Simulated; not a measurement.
# K on Pt (111), part 4 of 4

Aim: for Pt, compare the adsorption sites of K.

DFT PBE, scalar-relativistic, plane waves, PAW. The steps go on from the part before.

**5. Start: K, hollow (nearest Pt)**

Input file input.yaml:

```yaml
crystal:
  lattice:
    - [4.8623767095, 0.0, 0.0]
    - [-2.4311883548, 4.2109417532, 0.0]
    - [0.0, 0.0, 25.876439088]
  atoms:
    - { symbol: Pt, position: [0.0, 0.3333333333, 0.3284841462] }
    - { symbol: Pt, position: [0.3333333333, 0.0, 0.3284841462] }
    - { symbol: Pt, position: [0.6666666667, 0.6666666667, 0.3284841462] }
    - { symbol: Pt, position: [0.3333333333, 0.3333333333, 0.4170645863] }
    - { symbol: Pt, position: [0.6666666667, 0.0, 0.4170645863] }
    - { symbol: Pt, position: [0.0, 0.6666666667, 0.4170645863] }
    - { symbol: Pt, position: [0.6666666667, 0.3333333333, 0.5048500487] }
    - { symbol: Pt, position: [0.0, 0.0, 0.5048500487] }
    - { symbol: Pt, position: [0.3333333333, 0.6666666667, 0.5048500487] }
    - { symbol: Pt, position: [0.0, 0.3333333333, 0.5940235204] }
    - { symbol: Pt, position: [0.3333333333, 0.0, 0.5940235204] }
    - { symbol: Pt, position: [0.6666666667, 0.6666666667, 0.5940235204] }
    - { symbol: K, position: [0.0, 0.0, 0.7091861975] }
basis:
  ecutwfc: 420
kpoints:
  mp_grid: { grid: [6, 6, 1] }
hamiltonian:
  xc: pbe
scf:
  occupations: { method: gaussian, width: 0.1 }
output:
  forces: true
  eigenvalues: true
relax:
  adjacent_minimum: "off"
  f_tol: 0.03
  max_steps: 70
  constraints: [{ sites: [0, 1, 2, 3, 4, 5] }]
efield:
  axis: 3
  dipole_correction: true
```

Started as:

```sh
$ dft run input.yaml --threads 4 --pin off --max-ram 10240MiB --backend cpu --events-out ev --progress --plain --runs-dir out
```

Log:

```text
[... 82 lines left out ...]
SCF 4 converged in 11 iterations: F = -151811.647817 eV  dr2 = 3.10e-8
relax step   4: F+E_penalty+E_count = -151811.64781740 eV  Δ(F+E_penalty+E_count) = -1.054e-3 eV  max|allowed force component| = 1.838e-2 eV/Å  Δτ_max = 0.0133 Å  (11 SCF iters, accepted)
SCF converged after 11 iterations
Free energy (F): -151811.647817 eV
Harris-Foulkes:  -151811.647817 eV  (|F-HF|=2.37e-8)
Internal energy: -151811.513707 eV  (E = F + TS)
E sigma→0 (E₀):  -151811.580762 eV
Entropy (-TS):   -0.134111 eV (-10.316 meV/atom)
Fermi energy:    6.051241 eV
Dipole field:    D = 0.143106 V/Å  (p = 0.419014 e·Å, saw-weighted, corrected)
Work function:   Φ+ = 1.9750 eV   Φ− = 5.6791 eV
Levels:          The Fermi level and band energies are counted from a zero that moves with the ramp; work functions are not
Vacuum region:   at the solve's end the planar-averaged density reaches 3.32e-5 e/Å³ inside the ramp window [0.9302, 0.1075] (bound 1e-5 e/Å³)
--- Per-component energies (eV) ---
  E_band       = -5286.230634
  E_kinetic    = 7887.668803
  E_local      = -396746.860087  (includes V_loc(G=0)·N_el)
  E_nonlocal   = 2413.513767
  E_hartree    = 194197.520739
  E_xc         = -3266.372458
  E_vxc        = -3784.853021  (∫ρ·V_xc dr)
  E_paw        = -114229.524005  (= ΣΔE_a)
  E_vpaw       = -3490.523305  (= ΣTr[D̂ρ^β])
  E_aug_tail   = 0.002441  (compensation charges beyond the density's cutoff)
  E_efield     = 0.029982  (sawtooth field / dipole correction)
  E_vefield    = 39.858541  (∫n·V_field dr)
  E_ewald      = 157932.507111
  E_smearing   = -0.134111  (= −TS)
  E_closure    = -0.000000  (closes the sum)
  Σ components = -151811.647817   (vs F -151811.647817, Δ=0.00e0)
--- Forces (eV/Å), atoms counted from 1 ---
  atom   1  Pt     0.00541247    -0.00937467    -0.09287668
  atom   2  Pt    -0.01082493    -0.00000000    -0.09287668
  atom   3  Pt     0.00541247     0.00937467    -0.09287668
  atom   4  Pt    -0.02220922    -0.03846749     0.08561977
  atom   5  Pt     0.04441843     0.00000000     0.08561977
  atom   6  Pt    -0.02220922     0.03846749     0.08561977
  atom   7  Pt    -0.00000000    -0.00000000     0.01113414
  atom   8  Pt    -0.00000000    -0.00000000     0.01838441
  atom   9  Pt    -0.00000000    -0.00000000     0.01113414
  atom  10  Pt    -0.00025739     0.00044581    -0.00370872
  atom  11  Pt     0.00051478     0.00000000    -0.00370872
  atom  12  Pt    -0.00025739    -0.00044581    -0.00370872
  atom  13  K      0.00000000     0.00000000    -0.00788727
  max |Σ_I F_I| component: 1.31e-4 eV/Å
--- Band table (eV; the first three rows and the last of 7) ---
  k-point 0: bands = ["-92.2944", "-92.2720", "-92.2720", "-92.2589", "-92.2414", "-92.2365", "-91.8720", "-91.8509", "-91.8509", "-91.8481", "-91.8274", "-91.8274", "-46.6276", "-46.6058", "-46.6020", "-46.6020", "-46.5969", "-46.5886", "-46.5886", "-46.5337", "-46.5337", "-46.4589", "-46.4589", "-46.4335", "-46.4240", "-46.4120", "-46.3637", "-46.3637", "-46.3224", "-46.3224", "-46.2659", "-46.2529", "-46.2529", "-46.2251", "-46.2242", "-46.2170", "-46.2147", "-46.2147", "-46.0333", "-46.0333", "-46.0068", "-46.0068", "-45.8693", "-45.8481", "-45.8349", "-45.8349", "-45.8159", "-45.8159", "-25.2627", "-8.7864", "-8.7622", "-8.7622", "-3.2026", "-1.9207", "-0.8282", "-0.7106", "0.8740", "0.8909", "0.8909", "0.9275", "0.9577", "0.9577", "1.4808", "1.4988", "1.5396", "1.5396", "1.7399", "1.7399", "1.8318", "1.8318", "2.4326", "2.5137", "2.5342", "2.5547", "2.5547", "2.5794", "2.5940", "2.5940", "2.7073", "2.7073", "3.0670", "3.0670", "3.1035", "3.1035", "3.1326", "3.1511", "3.1677", "3.1677", "3.2280", "3.2368", "3.2568", "3.2837", "3.2837", "4.1546", "4.1546", "4.4108", "4.4108", "4.5168", "4.5179", "4.5624", "4.5624", "4.8446", "4.8862", "4.8862", "5.3036", "5.3036", "5.5477", "5.5477", "5.7170", "5.7170", "5.7803", "5.7912", "5.8015", "5.8015", "6.0219", "6.0219", "6.0531", "6.6083", "8.0144", "9.3109", "10.4353", "10.4353", "10.6770", "10.7717", "10.7717", "10.7807", "10.9630", "10.9845", "10.9845", "11.4058", "11.4058", "11.6315", "12.1413", "12.1413", "12.4676"]
[... 3 lines left out ...]
--- Relaxed structure (4 steps of the walk, 4 accepted, 0 SCFs on fresh bases) ---
  F+E_penalty+E_count = -151811.64781740 eV   max|allowed force component| = 1.838e-2 eV/Å
  atoms:
    - { symbol: Pt, position: [0.0, 0.33333333330000003, 0.32848414620000005] }
    - { symbol: Pt, position: [0.33333333330000003, -4.0389678347315804e-28, 0.32848414620000005] }
    - { symbol: Pt, position: [0.6666666667000001, 0.6666666667, 0.32848414620000005] }
    - { symbol: Pt, position: [0.3333333333, 0.3333333333, 0.41706458630000004] }
    - { symbol: Pt, position: [0.6666666667000001, -8.077935669463161e-28, 0.41706458630000004] }
    - { symbol: Pt, position: [0.0, 0.6666666667000001, 0.41706458630000004] }
    - { symbol: Pt, position: [0.6666666666666667, 0.33333333333333326, 0.5049866485067233] }
    - { symbol: Pt, position: [2.224871015380873e-19, 1.1124355076675563e-19, 0.5058283904462728] }
    - { symbol: Pt, position: [0.33333333333333326, 0.6666666666666666, 0.5049866485067233] }
    - { symbol: Pt, position: [0.0, 0.33848510364977574, 0.595291888441084] }
    - { symbol: Pt, position: [0.3384851036497758, 3.102008573223592e-19, 0.595291888441084] }
    - { symbol: Pt, position: [0.6615148963502243, 0.6615148963502243, 0.595291888441084] }
    - { symbol: K, position: [-2.0727029101702816e-18, -1.036351455063826e-18, 0.7000719083092019] }
```

Run time: 49 s. Hardware: 4 threads of Arm Neoverse V2, shared host; peak memory 1.7 GiB.

The relaxation lowered the energy by 0.080 eV over 4 steps; the largest move was 0.24 Å.

This gives work function 1.98 eV (top face), 5.68 eV (bottom face); dipole along +c 0.419 e·Å per cell.

Plane-averaged electrostatic potential energy of an electron across the slab, counted from the Fermi level:

z (Å), V (eV) and a bar:
```
     2.59       5.68 ##############################
     3.16       5.68 ##############################
     3.45       5.68 ##############################
     4.03       5.68 ##############################
     4.31       5.68 ##############################
     4.89       5.68 ##############################
     5.18       5.67 ##############################
     5.75       5.65 ##############################
     6.04       5.61 ##############################
     6.61       5.33 ##############################
     6.90       4.88 #############################
     7.48       1.43 ##########################
     7.76      -5.09 ###################
     8.34     -22.13 #
     8.63     -22.65 
     9.20      -6.77 #################
     9.49      -0.49 #######################
    10.06      -6.24 #################
    10.35     -15.80 #######
    10.93     -22.78 
    11.21     -16.42 #######
    11.79      -0.76 #######################
    12.08      -0.73 #######################
    12.65     -16.31 #######
    12.94     -22.73 
    13.51     -15.85 #######
    13.80      -6.26 #################
    14.38      -0.01 ########################
    14.66      -5.50 ##################
    15.24     -22.16 #
    15.53     -22.68 
    16.10      -6.48 #################
    16.39       0.57 #########################
    16.96       2.89 ###########################
    17.25       1.79 ##########################
    17.83      -2.79 #####################
    18.11      -3.90 ####################
    18.69      -2.03 ######################
    18.98      -0.38 ########################
    19.55       0.87 #########################
    19.84       1.16 #########################
    20.41       1.54 ##########################
    20.70       1.66 ##########################
    21.28       1.82 ##########################
    21.56       1.87 ##########################
    22.14       1.93 ##########################
    22.43       1.94 ##########################
    23.00       1.96 ##########################
    23.29       1.97 ##########################
    23.86       1.97 ##########################
```

**6. Adsorption of K: the sites compared**

E_ads = E(slab + K) − E(slab) − E(free K), negative where bound. The free K was computed alone in a box, spin-polarised where it has unpaired electrons: -1536.914 eV. Places are fractions of a and b; there is one adsorbate per 20.5 Å². 

| start | ends at | E_ads (eV) | height (Å) | shortest contact (Å) | Δφ, top (eV) | Δ dipole (e·Å) |
| --- | --- | --- | --- | --- | --- | --- |
| top (Pt) at (0.00, 0.33) | (0.00, 0.33), 1 bonded | -2.18 | 2.69 | K–Pt 2.89 | -3.71 | +0.417 |
| hollow (nearest Pt) at (0.33, 0.33) | (0.33, 0.33), 3 bonded | -2.24 | 2.73 | K–Pt 3.18 | -3.71 | +0.417 |
| bridge (Pt-Pt) at (0.50, 0.33) | (0.67, 0.33), 3 bonded | -2.25 | 2.71 | K–Pt 3.16 | -3.74 | +0.420 |
| hollow (nearest Pt) at (0.00, 0.00) | (0.00, 0.00), 3 bonded | -2.25 | 2.71 | K–Pt 3.17 | -3.73 | +0.420 |

**7. Outcome**

The summary covers parts 1 to 4.

| quantity | value |
| --- | --- |
| K: lowest end | E_ads -2.25 eV, from the bridge (Pt-Pt) start, 3 bonded, 2.71 Å high |

**Reading.** The strongest binding of K is 2.25 eV, a strong chemical bond when counted from the free atom, not from the element's molecule or solid; the ends span 0.07 eV. On the way to the lowest end the anchoring atom slid 0.8 Å from where it was put. It lowers the work function by 3.74 eV, as a dipole layer with its positive end outwards does. The slab runs have no spin polarisation, while the free adsorbate has its spin; a moment that survived on the surface would lower E_ads. A start on a symmetric site keeps its symmetry, so an end may be a saddle point and not a minimum. In some runs the vacuum holds more charge than the dipole correction wants, so vacuum levels can be off. Spin-orbit coupling is left out for Pt.
